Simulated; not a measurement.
# CH₈OSSi₂: a spread of methods and bases

Aim: run CH₈OSSi₂ under a spread of inputs, and see what each costs and gives.

Method: the settings change from run to run; program: unnamed code, Gaussian basis.

**1. The relaxed structure**

The geometry comes from an earlier relaxation with PBE0-D4 in a triple-zeta def2 set; it is a stationary point, not always the lowest conformer.

SMILES `CO[SiH]([SiH3])S`, 13 atoms, charge 0, spin multiplicity 1.

Atoms are counted from 1 here; the program's logs count them from 0.

Bond lengths: C1–O2 1.412 Å, C1–H6 1.096 Å, C1–H7 1.094 Å, C1–H8 1.091 Å, O2–Si3 1.641 Å, Si3–Si4 2.334 Å, Si3–S5 2.142 Å, Si3–H9 1.490 Å, Si4–H10 1.487 Å, Si4–H11 1.488 Å, Si4–H12 1.487 Å, S5–H13 1.344 Å. Angles: O2–C1–H6 111.2°, O2–C1–H7 111.1°, O2–C1–H8 108.1°, H6–C1–H7 108.7°, H6–C1–H8 108.7°, H7–C1–H8 109.0°, C1–O2–Si3 123.5°, O2–Si3–Si4 106.2°, O2–Si3–S5 113.4°, O2–Si3–H9 110.7°, Si4–Si3–S5 110.6°, Si4–Si3–H9 114.4°, S5–Si3–H9 101.7°, Si3–Si4–H10 109.2°, Si3–Si4–H11 108.8°, Si3–Si4–H12 111.7°, H10–Si4–H11 108.8°, H10–Si4–H12 109.2° and more.

**2. r2SCAN50/cc-pVDZ**

Options: coordinates scaled by 1.25, D3(BJ) dispersion, the search for lower states set to off.

Input file in.yaml:

```yaml
crystal:
  periodic: [false, false, false]
  atoms:
    - {symbol: C, position_ang: [-0.858007, 1.365579, 2.457456]}
    - {symbol: O, position_ang: [-0.713188, 0.098369, 1.236909]}
    - {symbol: Si, position_ang: [-0.009776, 0.429672, -0.661130]}
    - {symbol: Si, position_ang: [-0.097555, -2.147988, -2.023667]}
    - {symbol: S, position_ang: [2.469325, 1.440763, -0.713875]}
    - {symbol: H, position_ang: [-1.690237, 2.367927, 2.034744]}
    - {symbol: H, position_ang: [0.363421, 1.905723, 2.754128]}
    - {symbol: H, position_ang: [-1.382309, 0.808317, 3.585983]}
    - {symbol: H, position_ang: [-0.986818, 1.777180, -1.498038]}
    - {symbol: H, position_ang: [0.299579, -1.900772, -3.822315]}
    - {symbol: H, position_ang: [1.186374, -3.265907, -1.273589]}
    - {symbol: H, position_ang: [-1.767086, -2.950434, -1.870545]}
    - {symbol: H, position_ang: [3.211529, 0.028194, -0.187563]}
basis:
  gaussian: {orbitals: cc-pVDZ}
hamiltonian: {xc: {name: r2SCAN50}, dispersion: d3bj}
scf: {lower_state_search: off}
```

Command:

```sh
$ dft run in.yaml --threads 4 --pin off --events-out ev --progress --plain --max-ram 10444MiB
```

The program printed:

```text
Warning: the engine holds no damping parameters fitted to this dispersion correction and functional, so the run takes those fitted to r2scan50 beside the three-body term, which d3bj leaves out (hamiltonian.dispersion, under Limitations)
Functional definition: r2SCAN50
  name "r2SCAN50"
  cite "Bursch, Neugebauer, Ehlert & Grimme, J. Chem. Phys. 156, 134105 (2022) doi:10.1063/5.0086040"
  cite "Furness, Kaplan, Ning, Perdew & Sun, J. Phys. Chem. Lett. 11, 8208 (2020) doi:10.1021/acs.jpclett.0c02405"
  cite "Furness, Kaplan, Ning, Perdew & Sun, J. Phys. Chem. Lett. 11, 9248 (2020) doi:10.1021/acs.jpclett.0c03077"
  parent r2scan
  parameter a = 0.5
  parameter k0 = 0.174
  parameter k1 = 0.065
  parameter a1 = 4.9479
  exchange = (1 - a)*r2scan_x(k0 = k0, k1 = k1, a1 = a1) + a*exact_x
  correlation = r2scan_c
these checks for a lower state are left out or cut short: stability, starts, cluster_reference, orbital_swaps, neighbouring_geometries, increment
1177 factors; integrals over basis functions are off by at most 1.4e-3 eV
mean field evaluation 1: about -29784.9098 eV, gradient 4.1e1 eV
mean field evaluation 2: about -29773.1501 eV, gradient 8.5e1 eV
mean field evaluation 4: about -29789.0456 eV, gradient 5.0e0 eV
mean field evaluation 8: about -29789.4253 eV, gradient 3.4e-1 eV
mean field evaluation 16: about -29789.4257 eV, gradient 3.1e-4 eV
mean field -29789.42572952 eV, -1094.7412035618 hartree, gradient 7.6e-6 eV, S^2 0.000000; 0 other end points of the search recorded, 0 dependent functions left out
reference -29789.42573835 eV, -1094.7412038865 hartree; 33, 33 occupied and 89, 89 virtual orbitals, 1177 factors
Total energy: -29789.57030420 eV, -1094.7465165833 hartree
Checks for a lower state left out: stability, starts, cluster_reference, orbital_swaps, neighbouring_geometries, increment
```

It took 6.5 s on 4 threads, shared host.

**3. B2GP-PLYP/6-31++G****

Options: charge -1, multiplicity 2, atoms shaken by 0.08 Å.

Input file in.yaml:

```yaml
crystal:
  periodic: [false, false, false]
  atoms:
    - {symbol: C, position_ang: [-0.719782, 1.155963, 2.095597]}
    - {symbol: O, position_ang: [-0.559186, 0.116820, 1.102687]}
    - {symbol: Si, position_ang: [-0.027979, 0.282066, -0.454016]}
    - {symbol: Si, position_ang: [-0.124263, -1.851440, -1.633559]}
    - {symbol: S, position_ang: [1.866097, 1.299256, -0.615698]}
    - {symbol: H, position_ang: [-1.331052, 1.898735, 1.529692]}
    - {symbol: H, position_ang: [0.229526, 1.539997, 2.174916]}
    - {symbol: H, position_ang: [-1.111938, 0.733300, 2.827359]}
    - {symbol: H, position_ang: [-0.719604, 1.522267, -1.274861]}
    - {symbol: H, position_ang: [0.231899, -1.631033, -2.946431]}
    - {symbol: H, position_ang: [0.970031, -2.565252, -0.983487]}
    - {symbol: H, position_ang: [-1.321193, -2.457122, -1.610634]}
    - {symbol: H, position_ang: [2.518199, -0.071703, -0.173510]}
basis:
  gaussian: {orbitals: "6-31++G**"}
total_charge: -1
magnetization: {spin_polarized: true, initial_magnetization: 1}
hamiltonian: {xc: {name: B2GP-PLYP}}
```

Launched as before.

The program printed:

```text
Functional definition: B2GP-PLYP
  name "B2GP-PLYP"
  cite "Karton, Tarnopolsky, Lamère, Schatz & Martin, J. Phys. Chem. A 112, 12868 (2008) doi:10.1021/jp801805p"
  cite "Becke, Phys. Rev. A 38, 3098 (1988) doi:10.1103/PhysRevA.38.3098"
  cite "Lee, Yang & Parr, Phys. Rev. B 37, 785 (1988) doi:10.1103/PhysRevB.37.785"
  parameter a = 0.65
  parameter c = 0.36
  exchange = (1 - a)*b88_x + a*exact_x
  correlation = (1 - c)*lyp_c + c*(mp2_os + mp2_ss)
1364 factors; integrals over basis functions are off by at most 1.5e-3 eV
mean field evaluation 1: about -29773.7586 eV, gradient 1.9e1 eV
mean field evaluation 2: about -29773.8293 eV, gradient 1.9e1 eV
mean field evaluation 4: about -29776.1097 eV, gradient 3.4e0 eV
mean field evaluation 8: about -29776.3243 eV, gradient 4.8e-1 eV
mean field evaluation 16: about -29776.3945 eV, gradient 7.9e-2 eV
mean field evaluation 32: about -29776.3960 eV, gradient 1.8e-4 eV
mean field evaluation 64: about -29776.3811 eV, gradient 6.6e-1 eV
mean field -29776.39595344 eV, -1094.2623681230 hartree, gradient 4.7e-6 eV, S^2 0.751806; 6 other end points of the search recorded, 0 dependent functions left out
17 core orbitals not correlated: weight in the atoms' cores, before any rotation towards them, 1.000 or more for the frozen orbitals, at most 0.000 for the correlated occupied ones
reference -29776.39608034 eV, -1094.2623727862 hartree; 17, 16 occupied and 121, 122 virtual orbitals, 1364 factors
second order -21.28238197 eV of doubles, -0.00000000 eV of singles
Total energy: -29784.05773785 eV, -1094.5439335064 hartree
```

It took 57 s on 4 threads, shared host; peak memory 0.65 GiB.

⟨S²⟩ 0.752.

**4. B97/STO-3G**

This run has multiplicity 3, restricted open-shell orbitals, atoms shaken by 0.03 Å, high accuracy.

Input file in.yaml:

```yaml
crystal:
  periodic: [false, false, false]
  atoms:
    - {symbol: C, position_ang: [-0.657930, 1.135739, 1.958612]}
    - {symbol: O, position_ang: [-0.547112, 0.083686, 0.947517]}
    - {symbol: Si, position_ang: [-0.013879, 0.251053, -0.515761]}
    - {symbol: Si, position_ang: [-0.062560, -1.701513, -1.551413]}
    - {symbol: S, position_ang: [1.959837, 1.112584, -0.606709]}
    - {symbol: H, position_ang: [-1.335710, 1.944855, 1.645719]}
    - {symbol: H, position_ang: [0.256483, 1.527886, 2.159578]}
    - {symbol: H, position_ang: [-1.118919, 0.671958, 2.820161]}
    - {symbol: H, position_ang: [-0.808645, 1.475255, -1.220634]}
    - {symbol: H, position_ang: [0.215248, -1.520182, -3.059207]}
    - {symbol: H, position_ang: [0.946475, -2.588200, -0.985731]}
    - {symbol: H, position_ang: [-1.436777, -2.326943, -1.543433]}
    - {symbol: H, position_ang: [2.611092, 0.033276, -0.123274]}
basis:
  gaussian: {orbitals: STO-3G}
magnetization: {spin_polarized: false, initial_magnetization: 2}
hamiltonian: {xc: {name: B97}}
accuracy: high
output: {forces: true}
```

The command is unchanged.

The program printed:

```text
Functional definition: B97
  name "B97"
  cite "Becke, J. Chem. Phys. 107, 8554 (1997) doi:10.1063/1.475007"
  parameter cx = 0.1943
  parameter cx0 = 0.8094
  parameter cx1 = 0.5073
  parameter cx2 = 0.7481
  parameter css0 = 0.1737
  parameter css1 = 2.3487
  parameter css2 = -2.4868
  parameter cos0 = 0.9454
  parameter cos1 = 0.7471
  parameter cos2 = -4.5961
  exchange = spin_sum(e_x_unif_s*poly(b97_u_x, cx0, cx1, cx2)) + cx*exact_x
  correlation = spin_sum(e_c_pw_same_spin*poly(b97_u_same, css0, css1, css2))
      + integral(e_c_pw_opposite_spin*poly(b97_u_opposite, cos0, cos1, cos2))
949 factors; integrals over basis functions are off by at most 8.3e-9 eV
mean field evaluation 1: about -29446.0493 eV, gradient 2.7e1 eV
mean field evaluation 2: about -29446.0222 eV, gradient 2.7e1 eV
mean field evaluation 4: about -29448.9910 eV, gradient 1.2e1 eV
mean field evaluation 8: about -29449.7691 eV, gradient 8.9e-1 eV
mean field evaluation 16: about -29449.8210 eV, gradient 3.7e-1 eV
mean field evaluation 32: about -29449.2628 eV, gradient 6.3e0 eV
mean field evaluation 64: about -29442.7594 eV, gradient 2.2e1 eV
mean field -29449.84847001 eV, -1082.2619694488 hartree, gradient 1.6e-8 eV, S^2 2.000000; 7 other end points of the search recorded, 0 dependent functions left out
the calculation of the forces begins
reference -29449.84847190 eV, -1082.2619695182 hartree; 34, 32 occupied and 11, 13 virtual orbitals, 949 factors
Total energy: -29449.84847190 eV, -1082.2619695182 hartree
Atom 0 at    -0.657930     1.135739     1.958612 Å, force    -3.832644    -2.248805    -2.933332 eV/Å
Atom 1 at    -0.547112     0.083686     0.947517 Å, force    -3.364309    -1.127241     6.960157 eV/Å
Atom 2 at    -0.013879     0.251053    -0.515761 Å, force    -2.993226     0.824498    -5.594333 eV/Å
Atom 3 at    -0.062560    -1.701513    -1.551413 Å, force    -2.542442    -1.263837    -2.897618 eV/Å
Atom 4 at     1.959837     1.112584    -0.606709 Å, force     7.023897     6.520886    -1.566884 eV/Å
Atom 5 at    -1.335710     1.944855     1.645719 Å, force    -0.213519     0.531030    -0.214025 eV/Å
Atom 6 at     0.256483     1.527886     2.159578 Å, force     4.198427     1.928137     1.401777 eV/Å
Atom 7 at    -1.118919     0.671958     2.820161 Å, force    -0.122512    -0.336971     1.177359 eV/Å
Atom 8 at    -0.808645     1.475255    -1.220634 Å, force     0.947005    -2.170133     1.019262 eV/Å
Atom 9 at     0.215248    -1.520182    -3.059207 Å, force    -0.021098    -0.272952     2.022538 eV/Å
Atom 10 at     0.946475    -2.588200    -0.985731 Å, force    -0.253836     0.056630    -0.151926 eV/Å
Atom 11 at    -1.436777    -2.326943    -1.543433 Å, force     1.118933    -0.413731    -0.047667 eV/Å
Atom 12 at     2.611092     0.033276    -0.123274 Å, force     0.055326    -2.027511     0.824693 eV/Å
Dipole moment:     0.425219     0.332707     0.266336 e Å
```

Run time: 52 s. Hardware: 4 threads, shared host; peak memory 0.88 GiB.

Largest force 9.711 eV/Å, dipole 2.89 D.

**5. MP2/def2-SVP**

Set apart from the defaults: relativity set to scalar, correlated electrons set to all.

Input file in.yaml:

```yaml
crystal:
  periodic: [false, false, false]
  atoms:
    - {symbol: C, position_ang: [-0.686406, 1.092463, 1.965964]}
    - {symbol: O, position_ang: [-0.570550, 0.078695, 0.989527]}
    - {symbol: Si, position_ang: [-0.007821, 0.343737, -0.528904]}
    - {symbol: Si, position_ang: [-0.078044, -1.718390, -1.618934]}
    - {symbol: S, position_ang: [1.975460, 1.152611, -0.571100]}
    - {symbol: H, position_ang: [-1.352190, 1.894342, 1.627795]}
    - {symbol: H, position_ang: [0.290737, 1.524579, 2.203302]}
    - {symbol: H, position_ang: [-1.105847, 0.646654, 2.868787]}
    - {symbol: H, position_ang: [-0.789455, 1.421744, -1.198430]}
    - {symbol: H, position_ang: [0.239663, -1.520617, -3.057852]}
    - {symbol: H, position_ang: [0.949099, -2.612726, -1.018872]}
    - {symbol: H, position_ang: [-1.413669, -2.360347, -1.496436]}
    - {symbol: H, position_ang: [2.569223, 0.022555, -0.150050]}
basis:
  gaussian: {orbitals: def2-SVP}
hamiltonian: {xc: {name: HF}, pseudopotentials: {relativity: scalar}}
correlation: {method: mp2, electrons: all}
output: {forces: true}
```

Same command.

The program printed:

```text
Functional definition: HF
  name "HF"
  cite "Fock, Z. Phys. 61, 126 (1930) doi:10.1007/BF01340294"
  parent pbe
  exchange = exact_x
  correlation = 0
1183 factors; integrals over basis functions are off by at most 1.2e-3 eV
mean field evaluation 1: about -29781.6848 eV, gradient 3.1e1 eV
mean field evaluation 2: about -29781.6893 eV, gradient 3.1e1 eV
mean field evaluation 4: about -29784.4152 eV, gradient 4.1e0 eV
mean field evaluation 8: about -29784.4733 eV, gradient 2.4e-4 eV
mean field -29784.47329928 eV, -1094.5592051075 hartree, gradient 2.4e-6 eV, S^2 0.000000; 0 other end points of the search recorded, 0 dependent functions left out
reference -29784.47329928 eV, -1094.5592051075 hartree; 33, 33 occupied and 89, 89 virtual orbitals, 1183 factors
second order -18.77883565 eV of doubles, -0.00000000 eV of singles
the calculation of the forces begins
Total energy: -29803.25213493 eV, -1095.2493145888 hartree
Relativity: scalar
Atom 0 at    -0.686406     1.092463     1.965964 Å, force     0.000862    -0.108795    -0.073173 eV/Å
Atom 1 at    -0.570550     0.078695     0.989527 Å, force    -0.252081    -0.240367     0.643722 eV/Å
Atom 2 at    -0.007821     0.343737    -0.528904 Å, force     0.147320     0.232531    -0.753688 eV/Å
Atom 3 at    -0.078044    -1.718390    -1.618934 Å, force    -0.015506    -0.089482    -0.051926 eV/Å
Atom 4 at     1.975460     1.152611    -0.571100 Å, force     0.155558    -0.060810     0.002420 eV/Å
Atom 5 at    -1.352190     1.894342     1.627795 Å, force    -0.107074     0.152447    -0.033737 eV/Å
Atom 6 at     0.290737     1.524579     2.203302 Å, force     0.153221     0.094922     0.046203 eV/Å
Atom 7 at    -1.105847     0.646654     2.868787 Å, force    -0.071122    -0.045850     0.168469 eV/Å
Atom 8 at    -0.789455     1.421744    -1.198430 Å, force     0.031932    -0.095243     0.035136 eV/Å
Atom 9 at     0.239663    -1.520617    -3.057852 Å, force    -0.012206    -0.026612     0.093833 eV/Å
Atom 10 at     0.949099    -2.612726    -1.018872 Å, force    -0.070498     0.067834    -0.045108 eV/Å
Atom 11 at    -1.413669    -2.360347    -1.496436 Å, force     0.101916     0.045294    -0.014518 eV/Å
Atom 12 at     2.569223     0.022555    -0.150050 Å, force    -0.062323     0.074132    -0.017634 eV/Å
Dipole moment:    -0.073112     0.018895     0.208815 e Å
```

Run time: 13 s. Hardware: 4 threads, shared host.

Largest force 0.802 eV/Å, dipole 1.07 D.

**6. r2SCAN50/6-31G***

Set apart from the defaults: charge -1, multiplicity 2, atoms shaken by 0.03 Å, density fitting with def2-universal-jkfit, D3(BJ) dispersion.

Input file in.yaml:

```yaml
crystal:
  periodic: [false, false, false]
  atoms:
    - {symbol: C, position_ang: [-0.671965, 1.115463, 1.937810]}
    - {symbol: O, position_ang: [-0.593822, 0.083805, 0.956505]}
    - {symbol: Si, position_ang: [0.023705, 0.308440, -0.574899]}
    - {symbol: Si, position_ang: [-0.070354, -1.699320, -1.607033]}
    - {symbol: S, position_ang: [1.998528, 1.106429, -0.546965]}
    - {symbol: H, position_ang: [-1.321249, 1.835964, 1.640294]}
    - {symbol: H, position_ang: [0.295740, 1.535296, 2.166286]}
    - {symbol: H, position_ang: [-1.041891, 0.631683, 2.877986]}
    - {symbol: H, position_ang: [-0.793129, 1.366120, -1.237688]}
    - {symbol: H, position_ang: [0.253056, -1.535126, -3.084697]}
    - {symbol: H, position_ang: [0.924078, -2.618223, -1.028972]}
    - {symbol: H, position_ang: [-1.429962, -2.361397, -1.514318]}
    - {symbol: H, position_ang: [2.568287, -0.031044, -0.120458]}
basis:
  gaussian: {orbitals: "6-31G*", fitting: {mean_field: def2-universal-jkfit}}
total_charge: -1
magnetization: {spin_polarized: true, initial_magnetization: 1}
hamiltonian: {xc: {name: r2SCAN50}, dispersion: d3bj}
output: {forces: true}
```

Same command.

The program printed:

```text
Warning: the engine holds no damping parameters fitted to this dispersion correction and functional, so the run takes those fitted to r2scan50 beside the three-body term, which d3bj leaves out (hamiltonian.dispersion, under Limitations)
Functional definition: r2SCAN50
  name "r2SCAN50"
  cite "Bursch, Neugebauer, Ehlert & Grimme, J. Chem. Phys. 156, 134105 (2022) doi:10.1063/5.0086040"
  cite "Furness, Kaplan, Ning, Perdew & Sun, J. Phys. Chem. Lett. 11, 8208 (2020) doi:10.1021/acs.jpclett.0c02405"
  cite "Furness, Kaplan, Ning, Perdew & Sun, J. Phys. Chem. Lett. 11, 9248 (2020) doi:10.1021/acs.jpclett.0c03077"
  parent r2scan
  parameter a = 0.5
  parameter k0 = 0.174
  parameter k1 = 0.065
  parameter a1 = 4.9479
  exchange = (1 - a)*r2scan_x(k0 = k0, k1 = k1, a1 = a1) + a*exact_x
  correlation = r2scan_c
680 factors; integrals over basis functions are off by at most 8.2e-2 eV
mean field evaluation 1: about -29796.6668 eV, gradient 1.4e1 eV
mean field evaluation 2: about -29797.3667 eV, gradient 1.1e1 eV
mean field evaluation 4: about -29797.8272 eV, gradient 7.3e-1 eV
mean field evaluation 8: about -29797.8368 eV, gradient 1.1e-1 eV
mean field evaluation 16: about -29797.8399 eV, gradient 1.0e-2 eV
mean field evaluation 32: about -29797.8401 eV, gradient 9.0e-5 eV
mean field -29797.84007106 eV, -1095.0504249099 hartree, gradient 4.8e-7 eV, S^2 0.755319; 4 other end points of the search recorded, 0 dependent functions left out
the calculation of the forces begins
reference -29797.84007948 eV, -1095.0504252193 hartree; 34, 33 occupied and 69, 70 virtual orbitals, 680 factors
Total energy: -29797.97247943 eV, -1095.0552908280 hartree
Atom 0 at    -0.671965     1.115463     1.937810 Å, force     1.406635    -3.622707     1.066318 eV/Å
Atom 1 at    -0.593822     0.083805     0.956505 Å, force     0.132503     0.803065     1.348571 eV/Å
Atom 2 at     0.023705     0.308440    -0.574899 Å, force    -1.119610    -0.635466    -1.372527 eV/Å
Atom 3 at    -0.070354    -1.699320    -1.607033 Å, force    -0.527768     0.710826     0.778780 eV/Å
Atom 4 at     1.998528     1.106429    -0.546965 Å, force     0.998187     0.456514     0.587293 eV/Å
Atom 5 at    -1.321249     1.835964     1.640294 Å, force    -1.962124     2.400524    -0.795771 eV/Å
Atom 6 at     0.295740     1.535296     2.166286 Å, force     0.312437     0.229860    -0.109821 eV/Å
Atom 7 at    -1.041891     0.631683     2.877986 Å, force     0.206689     0.513427    -0.840410 eV/Å
Atom 8 at    -0.793129     1.366120    -1.237688 Å, force    -0.045860     0.420107     0.406181 eV/Å
Atom 9 at     0.253056    -1.535126    -3.084697 Å, force    -0.056082    -0.666552    -0.085893 eV/Å
Atom 10 at     0.924078    -2.618223    -1.028972 Å, force     0.483115    -0.621661    -0.382097 eV/Å
Atom 11 at    -1.429962    -2.361397    -1.514318 Å, force     0.240180    -0.079212    -0.501390 eV/Å
Atom 12 at     2.568287    -0.031044    -0.120458 Å, force    -0.068302     0.091275    -0.099233 eV/Å
Dipole moment:     0.122822     0.416825     0.621154 e Å
```

Run time: 44 s. Hardware: 4 threads, shared host.

Largest force 4.030 eV/Å, ⟨S²⟩ 0.755.

**7. r2SCAN/x2c-TZVPPall**

Options: multiplicity 3, D3(BJ) with three-body dispersion.

Input file in.yaml:

```yaml
crystal:
  periodic: [false, false, false]
  atoms:
    - {symbol: C, position_ang: [-0.686406, 1.092463, 1.965964]}
    - {symbol: O, position_ang: [-0.570550, 0.078695, 0.989527]}
    - {symbol: Si, position_ang: [-0.007821, 0.343737, -0.528904]}
    - {symbol: Si, position_ang: [-0.078044, -1.718390, -1.618934]}
    - {symbol: S, position_ang: [1.975460, 1.152611, -0.571100]}
    - {symbol: H, position_ang: [-1.352190, 1.894342, 1.627795]}
    - {symbol: H, position_ang: [0.290737, 1.524579, 2.203302]}
    - {symbol: H, position_ang: [-1.105847, 0.646654, 2.868787]}
    - {symbol: H, position_ang: [-0.789455, 1.421744, -1.198430]}
    - {symbol: H, position_ang: [0.239663, -1.520617, -3.057852]}
    - {symbol: H, position_ang: [0.949099, -2.612726, -1.018872]}
    - {symbol: H, position_ang: [-1.413669, -2.360347, -1.496436]}
    - {symbol: H, position_ang: [2.569223, 0.022555, -0.150050]}
basis:
  gaussian: {orbitals: x2c-TZVPPall}
magnetization: {spin_polarized: true, initial_magnetization: 2}
hamiltonian: {xc: {name: r2SCAN}, dispersion: d3bjatm}
```

Launched as before.

The program printed:

```text
Functional definition: r2SCAN
  name "r2SCAN"
  cite "Furness, Kaplan, Ning, Perdew & Sun, J. Phys. Chem. Lett. 11, 8208 (2020) doi:10.1021/acs.jpclett.0c02405"
  cite "Furness, Kaplan, Ning, Perdew & Sun, J. Phys. Chem. Lett. 11, 9248 (2020) doi:10.1021/acs.jpclett.0c03077"
  parent r2scan
  parameter k0 = 0.174
  parameter k1 = 0.065
  parameter a1 = 4.9479
  exchange = r2scan_x(k0 = k0, k1 = k1, a1 = a1)
  correlation = r2scan_c
1699 factors; their error is unknown
mean field evaluation 1: about -29851.8956 eV, gradient 4.9e1 eV
mean field evaluation 2: about -29677.7158 eV, gradient 1.6e2 eV
mean field evaluation 4: about -29855.7920 eV, gradient 3.9e1 eV
mean field evaluation 8: about -29863.9637 eV, gradient 1.6e0 eV
mean field evaluation 16: about -29863.9413 eV, gradient 2.8e-1 eV
mean field evaluation 32: about -29863.9417 eV, gradient 8.1e-4 eV
mean field evaluation 64: about -29858.7692 eV, gradient 2.2e1 eV
mean field evaluation 96: about -29863.9482 eV, gradient 1.0e-3 eV
mean field evaluation 128: about -29863.9546 eV, gradient 2.8e-1 eV
mean field evaluation 160: about -29859.3315 eV, gradient 1.8e1 eV
mean field evaluation 192: about -29862.3979 eV, gradient 3.9e0 eV
mean field -29863.96164201 eV, -1097.4803478237 hartree, gradient 9.6e-6 eV, S^2 2.010681; 16 other end points of the search recorded, 0 dependent functions left out
reference -29863.96165964 eV, -1097.4803484715 hartree; 34, 32 occupied and 266, 268 virtual orbitals, 1699 factors
Total energy: -29864.05987796 eV, -1097.4839579282 hartree
Relativity: scalar
```

Wall time 5.3 min (4 threads, shared host); peak memory 1.4 GiB.

⟨S²⟩ 2.011.

(Continued in part 2 of 2.)
